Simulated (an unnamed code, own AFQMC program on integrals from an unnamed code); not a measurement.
# GaBHCl (singlet): quantum Monte Carlo beside coupled cluster, cc-pVDZ

How near does AFQMC come to the top of the ladder for GaBHCl (singlet)?

Computed with the unnamed code, Gaussian basis, and an in-house AFQMC program on its integrals; all values are calculated. Level: cc-pVDZ, frozen cores.

To be run: PBE (unrestricted); r2SCAN (unrestricted); PBE0 (unrestricted); B3LYP (unrestricted); wB97M-V (unrestricted); B2PLYP (unrestricted); CCSD(T) on RHF; CCSDT(Q) on RHF; CCSD(T) on RHF; CCSD(T) on RHF; Phaseless AFQMC, CISD trial on RHF; Phaseless AFQMC, single-determinant trial on RHF; Free-projection AFQMC, CISD trial on RHF; UHF; CCSD(T) on UHF; CCSDT(Q) on UHF; Phaseless AFQMC, CISD trial on UHF; Phaseless AFQMC, single-determinant trial on UHF.

1 further run of the same task is left out (it didn't finish).

**1. The system**

The geometry is a PBE0/def2-TZVP stationary point (not a proven minimum). No spin-orbit coupling is included. The filled d shell of Ga may be among the frozen orbitals whatever the setting's name suggests; the logs give the count.

4 atoms, charge 0, spin multiplicity 1.

Atoms are counted from 1 here; the program's logs count them from 0.

Bond lengths: B1–Ga2 2.109 Å, B1–H4 1.210 Å, Ga2–Cl3 2.155 Å. Angles: Ga2–B1–H4 118.3°, B1–Ga2–Cl3 133.8°.

**2. PBE (unrestricted)**

in.yaml

```yaml
crystal:
  periodic: [false, false, false]
  atoms:
    - {symbol: B, position_ang: [0.000000, -0.867718, 2.224538]}
    - {symbol: Ga, position_ang: [0.000000, 0.263993, 0.445490]}
    - {symbol: Cl, position_ang: [0.000000, -0.246711, -1.647712]}
    - {symbol: H, position_ang: [0.000000, -0.276661, 3.279876]}
basis:
  gaussian: {orbitals: cc-pVDZ}
magnetization: {spin_polarized: true, initial_magnetization: 0}
hamiltonian: {xc: {name: PBE}}
output: {orbitals: {seedname: orbitals}}
```

Launch:

```sh
dft run in.yaml --threads 1 --pin off --events-out ev --progress --plain --max-ram 1843MiB
```

Output:

```text
Functional definition: PBE
  name "PBE"
  cite "Perdew, Burke & Ernzerhof, Phys. Rev. Lett. 77, 3865 (1996) doi:10.1103/PhysRevLett.77.3865"
  parent pbe
  parameter kappa = 0.804
  parameter beta = 0.06672455060314922
  exchange = pbe_x(kappa = kappa, mu = beta*pi^2/3)
  correlation = pbe_c(beta = beta)
695 factors; integrals over basis functions are off by at most 5.5e-4 eV
mean field evaluation 1: about -65572.6919 eV, gradient 2.1e1 eV
mean field evaluation 2: about -65560.5092 eV, gradient 3.7e1 eV
mean field evaluation 4: about -65575.8135 eV, gradient 7.3e0 eV
mean field evaluation 8: about -65576.3757 eV, gradient 1.9e-1 eV
mean field evaluation 16: about -65576.3760 eV, gradient 4.0e-5 eV
mean field evaluation 32: about -65576.3760 eV, gradient 5.9e-6 eV
mean field evaluation 64: about -65576.4278 eV, gradient 8.9e-1 eV
mean field -65576.44429215 eV, -2409.8898784260 hartree, gradient 2.1e-5 eV, S^2 0.443364; 10 other end points of the search recorded, 0 dependent functions left out
reference -65576.44432488 eV, -2409.8898796291 hartree; 27, 27 occupied and 37, 37 virtual orbitals, 695 factors
Total energy: -65576.44432488 eV, -2409.8898796291 hartree
```

It took 8.5 s on 1 thread of Arm Neoverse V2, shared host.

From the report: ⟨S²⟩ of the determinant 0.443 (pure singlet: 0.00).

**3. r2SCAN (unrestricted)**

in.yaml: that of step 2 with these lines changed.

```diff
@@ -10,3 +10,2 @@
 magnetization: {spin_polarized: true, initial_magnetization: 0}
-hamiltonian: {xc: {name: PBE}}
-output: {orbitals: {seedname: orbitals}}
+hamiltonian: {xc: {name: r2SCAN}}
```

Same command.

Output, shortened:

```text
Functional definition: r2SCAN
  name "r2SCAN"
  cite "Furness, Kaplan, Ning, Perdew & Sun, J. Phys. Chem. Lett. 11, 8208 (2020) doi:10.1021/acs.jpclett.0c02405"
  cite "Furness, Kaplan, Ning, Perdew & Sun, J. Phys. Chem. Lett. 11, 9248 (2020) doi:10.1021/acs.jpclett.0c03077"
  parent r2scan
[...]
695 factors; integrals over basis functions are off by at most 5.5e-4 eV
[...]
mean field -65589.04940584 eV, -2410.3531078103 hartree, gradient 2.3e-5 eV, S^2 0.626754; 10 other end points of the search recorded, 0 dependent functions left out
reference -65589.04941760 eV, -2410.3531082425 hartree; 27, 27 occupied and 37, 37 virtual orbitals, 695 factors
Total energy: -65589.04941760 eV, -2410.3531082425 hartree
```

Wall time 31 s (1 thread of Arm Neoverse V2, shared host).

From the report: ⟨S²⟩ of the determinant 0.627 (pure singlet: 0.00). The determinant is far from a pure spin state, so its energy mixes those of several spin states (harmless only where they are near-degenerate, as at dissociation).

**4. PBE0 (unrestricted)**

in.yaml: that of step 3 with these lines changed.

```diff
@@ -10,2 +10,3 @@
 magnetization: {spin_polarized: true, initial_magnetization: 0}
-hamiltonian: {xc: {name: r2SCAN}}
+hamiltonian: {xc: {name: PBE0}}
+output: {orbitals: {seedname: orbitals}}
```

Same command.

Output, shortened:

```text
Functional definition: PBE0
  name "PBE0"
  cite "Adamo & Barone, J. Chem. Phys. 110, 6158 (1999) doi:10.1063/1.478522"
  cite "Perdew, Burke & Ernzerhof, Phys. Rev. Lett. 77, 3865 (1996) doi:10.1103/PhysRevLett.77.3865"
  parent pbe
[...]
695 factors; integrals over basis functions are off by at most 5.5e-4 eV
[...]
mean field -65578.62721824 eV, -2409.9700994802 hartree, gradient 2.1e-5 eV, S^2 0.493886; 7 other end points of the search recorded, 0 dependent functions left out
reference -65578.62724288 eV, -2409.9701003858 hartree; 27, 27 occupied and 37, 37 virtual orbitals, 695 factors
Total energy: -65578.62724288 eV, -2409.9701003858 hartree
```

It took 12 s on 1 thread of Arm Neoverse V2, shared host.

From the report: ⟨S²⟩ of the determinant 0.494 (pure singlet: 0.00).

**5. B3LYP (unrestricted)**

in.yaml: that of step 4 with these lines changed.

```diff
@@ -10,3 +10,2 @@
 magnetization: {spin_polarized: true, initial_magnetization: 0}
-hamiltonian: {xc: {name: PBE0}}
-output: {orbitals: {seedname: orbitals}}
+hamiltonian: {xc: {name: B3LYP}}
```

Launched as before.

Output, shortened:

```text
Functional definition: B3LYP
  name "B3LYP"
  cite "Stephens, Devlin, Chabalowski & Frisch, J. Phys. Chem. 98, 11623 (1994) doi:10.1021/j100096a001"
  cite "Becke, Phys. Rev. A 38, 3098 (1988) doi:10.1103/PhysRevA.38.3098"
  cite "Lee, Yang & Parr, Phys. Rev. B 37, 785 (1988) doi:10.1103/PhysRevB.37.785"
  cite "Vosko, Wilk & Nusair, Can. J. Phys. 58, 1200 (1980) doi:10.1139/p80-159"
[...]
695 factors; integrals over basis functions are off by at most 5.5e-4 eV
[...]
mean field -65592.56807201 eV, -2410.4824164070 hartree, gradient 1.9e-5 eV, S^2 0.332140; 6 other end points of the search recorded, 0 dependent functions left out
reference -65592.56828742 eV, -2410.4824243229 hartree; 27, 27 occupied and 37, 37 virtual orbitals, 695 factors
Total energy: -65592.56828742 eV, -2410.4824243229 hartree
```

Run time: 11 s. Hardware: 1 thread of Arm Neoverse V2, shared host.

From the report: ⟨S²⟩ of the determinant 0.332 (pure singlet: 0.00).

**6. wB97M-V (unrestricted)**

in.yaml: that of step 5 with these lines changed.

```diff
@@ -10,2 +10,3 @@
 magnetization: {spin_polarized: true, initial_magnetization: 0}
-hamiltonian: {xc: {name: B3LYP}}
+hamiltonian: {xc: {name: wB97M-V}}
+output: {orbitals: {seedname: orbitals}}
```

Launched as before.

Output, shortened:

```text
Functional definition: wB97M-V
  name "wB97M-V"
  cite "Mardirossian & Head-Gordon, J. Chem. Phys. 144, 214110 (2016) doi:10.1063/1.4952647"
  cite "Becke, J. Chem. Phys. 107, 8554 (1997) doi:10.1063/1.475007"
  cite "Vydrov & Van Voorhis, J. Chem. Phys. 133, 244103 (2010) doi:10.1063/1.3521275"
  # Of w^i u^j: cxij and so on, Table III.
[...]
  gx(w, u) = 1 - cx + cx01*u + cx10*w
  gss(w, u) = css00 + css04*u^4 + css10*w + css20*w^2 + css43*w^4*u^3
  gos(w, u) = cos00 + cos10*w + (cos20 + cos21*u)*w^2 + (cos60 + cos61*u)*w^6
[...]
      + integral(e_c_pw_mod_opposite_spin*gos(b97_w_opposite, b97_u_opposite)) + vv10(b, c)
695 factors; integrals over basis functions are off by at most 5.5e-4 eV
186 factors; integrals over basis functions are off by at most 1.7e-5 eV
[...]
mean field -65586.72237506 eV, -2410.2675910063 hartree, gradient 5.0e-6 eV, S^2 0.000000; 3 other end points of the search recorded, 0 dependent functions left out
reference -65586.72241306 eV, -2410.2675924027 hartree; 27, 27 occupied and 37, 37 virtual orbitals, 695 factors
Total energy: -65586.72241306 eV, -2410.2675924027 hartree
```

Wall time 26 s (1 thread of Arm Neoverse V2, shared host); peak memory 0.31 GiB.

From the report: ⟨S²⟩ of the determinant 0.000 (pure singlet: 0.00).

**7. B2PLYP (unrestricted)**

in.yaml: that of step 6 with these lines changed.

```diff
@@ -10,3 +10,3 @@
 magnetization: {spin_polarized: true, initial_magnetization: 0}
-hamiltonian: {xc: {name: wB97M-V}}
-output: {orbitals: {seedname: orbitals}}
+hamiltonian: {xc: {name: B2PLYP}}
+correlation: {electrons: outside_noble_gas}
```

The command is unchanged.

Output, shortened:

```text
Functional definition: B2PLYP
  name "B2PLYP"
  cite "Grimme, J. Chem. Phys. 124, 034108 (2006) doi:10.1063/1.2148954"
  cite "Becke, Phys. Rev. A 38, 3098 (1988) doi:10.1103/PhysRevA.38.3098"
  cite "Lee, Yang & Parr, Phys. Rev. B 37, 785 (1988) doi:10.1103/PhysRevB.37.785"
[...]
695 factors; integrals over basis functions are off by at most 5.5e-4 eV
[...]
mean field -65572.11363261 eV, -2409.7307296234 hartree, gradient 3.9e-8 eV, S^2 0.495099; 10 other end points of the search recorded, 0 dependent functions left out
20 core orbitals not correlated: weight in the atoms' cores, before any rotation towards them, 0.957 or more for the frozen orbitals, at most 0.045 for the correlated occupied ones
reference -65572.11376889 eV, -2409.7307346315 hartree; 7, 7 occupied and 37, 37 virtual orbitals, 695 factors
second order -8.54899723 eV of doubles, -0.00000000 eV of singles
Total energy: -65574.42199814 eV, -2409.8155604919 hartree
```

Wall time 27 s (1 thread of Arm Neoverse V2, shared host).

From the report: ⟨S²⟩ of the determinant 0.495 (pure singlet: 0.00).

**8. CCSD(T) on RHF**

in.yaml: that of step 7 with these lines changed.

```diff
@@ -9,4 +9,3 @@
   gaussian: {orbitals: cc-pVDZ}
-magnetization: {spin_polarized: true, initial_magnetization: 0}
-hamiltonian: {xc: {name: B2PLYP}}
-correlation: {electrons: outside_noble_gas}
+magnetization: {spin_polarized: false}
+correlation: {method: ccsd_t, electrons: outside_noble_gas, hamiltonian_folder: ham}
```

Launched as before.

Output, shortened:

```text
Functional definition: HF
  name "HF"
  cite "Fock, Z. Phys. 61, 126 (1930) doi:10.1007/BF01340294"
  parent pbe
[...]
695 factors; integrals over basis functions are off by at most 5.5e-4 eV
[...]
mean field -65522.94168334 eV, -2407.9236938178 hartree, gradient 7.3e-6 eV, S^2 0.000000; 3 other end points of the search recorded, 0 dependent functions left out; unrestricted orbitals would lower it
determinant -65522.94168334 eV, -2407.9236938178 hartree, with singles and doubles -65531.12722145 eV, -2408.2245067950 hartree
determinant -65519.97772922 eV, -2407.8147705128 hartree, with singles and doubles -65528.26575465 eV, -2408.1193498295 hartree
20 core orbitals not correlated: weight in the atoms' cores, before any rotation towards them, 0.984 or more for the frozen orbitals, at most 0.021 for the correlated occupied ones
reference -65522.94168334 eV, -2407.9236938178 hartree; 7, 7 occupied and 37, 37 virtual orbitals, 695 factors
second order -7.03086176 eV of doubles, -0.00000000 eV of singles
cycle   1  -8.18601789 eV  change   -4.8e-4 eV  update   1.5e-3
[...]
cycle   9  -8.18598528 eV  change    2.5e-6 eV  update   2.7e-6
perturbative correction -0.28261457 eV, -0.0103858939 hartree
Total energy: -65531.41028320 eV, -2408.2349091223 hartree
```

It took 2.8 s on 1 thread of Arm Neoverse V2, shared host.

From the report: correlation -8.4686 eV; T1 0.020; largest double amplitude 0.22.

This run also writes the integrals to the folder ham.

**9. CCSDT(Q) on RHF**

in.yaml: that of step 8 with these lines changed.

```diff
@@ -10,2 +10,2 @@
 magnetization: {spin_polarized: false}
-correlation: {method: ccsd_t, electrons: outside_noble_gas, hamiltonian_folder: ham}
+correlation: {method: ccsdt_q, electrons: outside_noble_gas}
```

Same command.

Output, shortened:

```text
Functional definition: HF
  name "HF"
  cite "Fock, Z. Phys. 61, 126 (1930) doi:10.1007/BF01340294"
  parent pbe
[...]
1254 factors; integrals over basis functions are off by at most 1.7e-7 eV
[...]
mean field -65522.94189901 eV, -2407.9237017435 hartree, gradient 5.4e-6 eV, S^2 0.000000; 3 other end points of the search recorded, 0 dependent functions left out; unrestricted orbitals would lower it
determinant -65522.94189901 eV, -2407.9237017435 hartree, with singles and doubles -65531.12745562 eV, -2408.2245154005 hartree
determinant -65519.97795903 eV, -2407.8147789584 hartree, with singles and doubles -65528.26600326 eV, -2408.1193589658 hartree
20 core orbitals not correlated: weight in the atoms' cores, before any rotation towards them, 0.984 or more for the frozen orbitals, at most 0.021 for the correlated occupied ones
reference -65522.94189901 eV, -2407.9237017435 hartree; 7, 7 occupied and 37, 37 virtual orbitals, 1254 factors
second order -7.03089147 eV of doubles, -0.00000000 eV of singles
cycle   1  -7.77498018 eV  change   -7.4e-1 eV  update   1.1e-1
[...]
cycle  20  -8.51102257 eV  change    6.0e-7 eV  update   1.7e-6
perturbative correction -0.02617507 eV, -0.0009619160 hartree
Total energy: -65531.47909665 eV, -2408.2374379699 hartree
```

Wall time 20 s (1 thread of Arm Neoverse V2, shared host); peak memory 0.31 GiB.

From the report: correlation -8.5372 eV; T1 0.022; largest double amplitude 0.26.

**10. CCSD(T) on RHF**

in.yaml: that of step 9 with these lines changed.

```diff
@@ -8,4 +8,4 @@
 basis:
-  gaussian: {orbitals: cc-pVDZ}
+  gaussian: {orbitals: def2-TZVPP}
 magnetization: {spin_polarized: false}
-correlation: {method: ccsdt_q, electrons: outside_noble_gas}
+correlation: {method: ccsd_t, electrons: outside_noble_gas}
```

Launched as before.

Output, shortened:

```text
Functional definition: HF
  name "HF"
  cite "Fock, Z. Phys. 61, 126 (1930) doi:10.1007/BF01340294"
  parent pbe
[...]
843 factors; integrals over basis functions are off by at most 1.0e-3 eV
[...]
mean field -65524.21633205 eV, -2407.9705362938 hartree, gradient 1.7e-6 eV, S^2 0.000000; 3 other end points of the search recorded, 0 dependent functions left out; unrestricted orbitals would lower it
[...]
determinant -65524.21633205 eV, -2407.9705362938 hartree, with singles and doubles -65534.68777036 eV, -2408.3553545540 hartree
determinant -65521.32273809 eV, -2407.8641986772 hartree, with singles and doubles -65531.89990706 eV, -2408.2529024675 hartree
20 core orbitals not correlated: weight in the atoms' cores, before any rotation towards them, 0.984 or more for the frozen orbitals, at most 0.027 for the correlated occupied ones
reference -65524.21633205 eV, -2407.9705362938 hartree; 7, 7 occupied and 108, 108 virtual orbitals, 843 factors
second order -9.18083663 eV of doubles, -0.00000000 eV of singles
cycle   1  -10.32205585 eV  change   -3.6e-1 eV  update   2.5e-2
[...]
cycle  10  -10.34567579 eV  change    1.1e-5 eV  update   7.9e-6
perturbative correction -0.50440388 eV, -0.0185365008 hartree
Total energy: -65535.06641173 eV, -2408.3692693675 hartree
```

Run time: 13 s. Hardware: 1 thread of Arm Neoverse V2, shared host; peak memory 0.44 GiB.

From the report: correlation -10.8501 eV; T1 0.020; largest double amplitude 0.20.

**11. CCSD(T) on RHF**

in.yaml: that of step 10 with these lines changed.

```diff
@@ -8,3 +8,3 @@
 basis:
-  gaussian: {orbitals: def2-TZVPP}
+  gaussian: {orbitals: "def2-QZVPP.json"}
 magnetization: {spin_polarized: false}
```

Launched as before.

Output, shortened:

```text
Functional definition: HF
  name "HF"
  cite "Fock, Z. Phys. 61, 126 (1930) doi:10.1007/BF01340294"
  parent pbe
[...]
1543 factors; integrals over basis functions are off by at most 8.9e-4 eV
[...]
mean field -65525.67328023 eV, -2408.0240781520 hartree, gradient 1.5e-6 eV, S^2 0.000000; 3 other end points of the search recorded, 0 dependent functions left out; unrestricted orbitals would lower it
determinant -65525.67328023 eV, -2408.0240781520 hartree, with singles and doubles -65536.93564462 eV, -2408.4379624092 hartree
determinant -65522.80284561 eV, -2407.9185916252 hartree, with singles and doubles -65534.19337395 eV, -2408.3371858208 hartree
20 core orbitals not correlated: weight in the atoms' cores, before any rotation towards them, 0.983 or more for the frozen orbitals, at most 0.027 for the correlated occupied ones
reference -65525.67328023 eV, -2408.0240781520 hartree; 7, 7 occupied and 219, 219 virtual orbitals, 1543 factors
second order -9.96518404 eV of doubles, -0.00000000 eV of singles
cycle   1  -10.97784153 eV  change   -8.4e-1 eV  update   3.2e-2
[...]
cycle  11  -11.02438287 eV  change    3.5e-6 eV  update   4.2e-6
perturbative correction -0.57352298 eV, -0.0210765808 hartree
Total energy: -65537.27118609 eV, -2408.4502933308 hartree
```

Wall time 8.5 min (1 thread of Arm Neoverse V2, shared host); peak memory 1.6 GiB.

From the report: correlation -11.5979 eV; T1 0.019; largest double amplitude 0.18.

**12. Phaseless AFQMC, CISD trial on RHF**

It reads the integrals that the CCSD(T) run on this determinant wrote.

Launch:

```sh
afqmc ham --method phaseless --trial cisd --walkers 60 --populations 1 --least-time 40 --time-step 0.005 --steps-per-block 50 --equilibration-blocks 28 --max-blocks 300 --target-error 0.00045 --factor-cut 1e-05 --seed 5883 --release-times 0.24,0.51,0.99,1.62,2.4 --release-step 0.03 --release-every 4 --taylor-order 6
```

Output:

```text
orbitals 44  electrons 7 7  factors 351 of 695
reference energy -2407.92369382 Eh
CCSD correlation -0.30082923 Eh in 13 cycles, weight of the determinant in the CISD state 0.8090
energy of the start -2408.224523 Eh
 block  time / (1/Eh)  mean weight  energy / Eh
     1     0.250  0.9991  -2408.217382
     2     0.500  1.0016  -2408.220953
     3     0.750  1.0005  -2408.221417
     4     1.000  1.0003  -2408.225529
     5     1.250  0.9999  -2408.235915
     6     1.500  1.0015  -2408.237669
     7     1.750  0.9988  -2408.234851
     8     2.000  0.9992  -2408.232769
     9     2.250  1.0004  -2408.231315
    10     2.500  0.9986  -2408.235972
    17     4.250  1.0010  -2408.233664
    25     6.250  0.9975  -2408.233005
    33     8.250  0.9986  -2408.229691
    41    10.250  1.0016  -2408.226848
    49    12.250  1.0000  -2408.227533
    57    14.250  0.9999  -2408.235234
    65    16.250  0.9986  -2408.237954
    73    18.250  0.9982  -2408.231476
    81    20.250  1.0008  -2408.235249
    89    22.250  0.9984  -2408.232151
    97    24.250  1.0007  -2408.236964
   105    26.250  0.9996  -2408.236957
   113    28.250  1.0003  -2408.233215
   121    30.250  1.0007  -2408.233895
   129    32.250  1.0000  -2408.236387
   137    34.250  1.0019  -2408.232328
   145    36.250  1.0030  -2408.242963
   153    38.250  0.9985  -2408.235432
   161    40.250  1.0011  -2408.234770
   169    42.250  1.0030  -2408.233101
   177    44.250  0.9989  -2408.233840
   185    46.250  1.0003  -2408.230887
   193    48.250  1.0006  -2408.228556
   201    50.250  1.0017  -2408.238619
   209    52.250  1.0003  -2408.234970
   217    54.250  1.0020  -2408.243303
   225    56.250  1.0009  -2408.243199
   233    58.250  1.0018  -2408.234347
   241    60.250  1.0018  -2408.232966
   249    62.250  1.0010  -2408.224742
   257    64.250  1.0007  -2408.235045
   265    66.250  1.0012  -2408.249255
   273    68.250  1.0006  -2408.234333
   281    70.250  1.0010  -2408.230865
   289    72.250  1.0010  -2408.237137
   297    74.250  0.9957  -2408.234032
   305    76.250  1.0006  -2408.231901
   313    78.250  1.0007  -2408.232959
   321    80.250  1.0001  -2408.230966
blocks merged  error / Eh  count
     1  0.000381  300
     2  0.000470  150
     4  0.000569  75
     8  0.000705  37
    16  0.000655  18
    32  0.000660  9
released: time / (1/Eh)  energy / Eh  error  mean overlap
  0.24  -2408.234984  0.000841  1.0037
  0.51  -2408.235539  0.000791  0.9957
  0.99  -2408.236965  0.000704  0.9779
  1.62  -2408.235793  0.000998  0.9941
  2.40  -2408.236915  0.001145  1.0088
energy -2408.235029 +/- 0.000705 Eh
```

Energy -65531.4135 ± 0.0192 eV. Caveats: constraint bias not in the error; error above the target.

(Part 1 of 2 ends here.)
